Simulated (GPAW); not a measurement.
Write an ASE script for GPAW 26.7.0 that does the following.

```
Task                : relaxation of the atoms
Functional          : TPSS
Dispersion          : D3(BJ)
Potentials or basis : GPAW PAW data sets (gpaw-data 1.2.1)
Cutoff              : 450 eV
Basis               : pw
k mesh              : 10 × 10 × 1
Occupations         : fermi-dirac, width 0.05 eV
Spin                : no spin polarisation
Eigensolver         : davidson
Maxiter             : 150
Dipole layer        : no
Optimizer           : GPMin
Fmax                : 0.05 eV/Å
Max steps           : 40
```

The structure of Cd lies in POSCAR:

```
Cd
1.0
    2.9788725081      0.0000000000      0.0000000000
   -1.4894362541      2.5797792666      0.0000000000
    0.0000000000      0.0000000000     20.6176500000
Cd
3
Direct
    0.3333333333      0.6666666666      0.3637659966
    0.6666666667      0.3333333334      0.5000000000
    0.3333333333      0.6666666666      0.6362340034
```

The cell isn't the ideal one: the (0 0 1) slab of Cd, cut from the database cell, not relaxed.

These files were run (other wordings do the same):

run.py

```python
import numpy as np
from ase.calculators.mixing import SumCalculator
from ase.constraints import FixAtoms
from ase.io import read, write
from ase.optimize import GPMin
from dftd3.ase import DFTD3
from gpaw import GPAW, PW

atoms = read('POSCAR')
atoms.set_constraint(FixAtoms([0]))

calc = GPAW(mode=PW(450),
            xc='MGGA_X_TPSS+MGGA_C_TPSS',
            kpts={'size': (10, 10, 1), 'gamma': True},
            occupations={'name': 'fermi-dirac', 'width': 0.05},
            nbands=30,
            convergence={'density': 1e-05, 'energy': 1e-05},
            eigensolver='davidson',
            maxiter=150,
            symmetry={'extra_ids': [1, 0, 0], 'tolerance': 0.001},
            txt='gpaw.txt')
atoms.calc = SumCalculator([calc, DFTD3(method='tpss', damping='d3bj')])
opt = GPMin(atoms, trajectory='relax.traj', logfile='-')
done = opt.run(fmax=0.05, steps=40)
calc.write('gs.gpw')
write('result.traj', atoms)
print('Converged:', done)
print('Cell:', atoms.cell.cellpar().round(4))
print('Volume:', round(atoms.get_volume(), 4))
print(atoms.get_scaled_positions().round(5))

v = calc.get_electrostatic_potential().mean(axis=(0, 1))
z = np.arange(len(v)) * atoms.cell[2, 2] / len(v)
ef = calc.get_fermi_level()
np.savetxt('planar.dat', np.c_[z, v], fmt='%.4f')
below, above = np.interp([1.5, atoms.cell[2, 2] - 1.5], z, v) - ef
print(f'Work functions: bottom {below:.4f} eV, top {above:.4f} eV')
print('Dipole moment:', *calc.get_dipole_moment().round(5), 'e A')
```

Potentials or basis: GPAW PAW data sets (gpaw-data 1.2.1), pw.

Run with:

```sh
$ OMP_NUM_THREADS=1 python run.py
```

Results of the run:

```
Energy gained by relaxing       : 21.9 meV/atom
Ionic steps                     : 3
Band gap on the k mesh          : none (metal or under the smearing width)
Dispersion energy per atom      : -0.501 eV
Dipole across the slab          : 0.00 e·Å
Work function of the upper face : 3.90 eV
Work function of the lower face : 3.90 eV
```

Caveat: the cutoff is short for stress and forces, so pressures can be off by a GPa or more; there is no dipole correction; the real-space grid changes only in steps as the cell moves; the PAW data sets were made with another functional, which shifts forces and pressure a little.

Run time: 11 min on 1 thread of Intel(R) Xeon(R) 6975P-C (Granite Rapids) (shared host), peak memory 0.29 GiB.
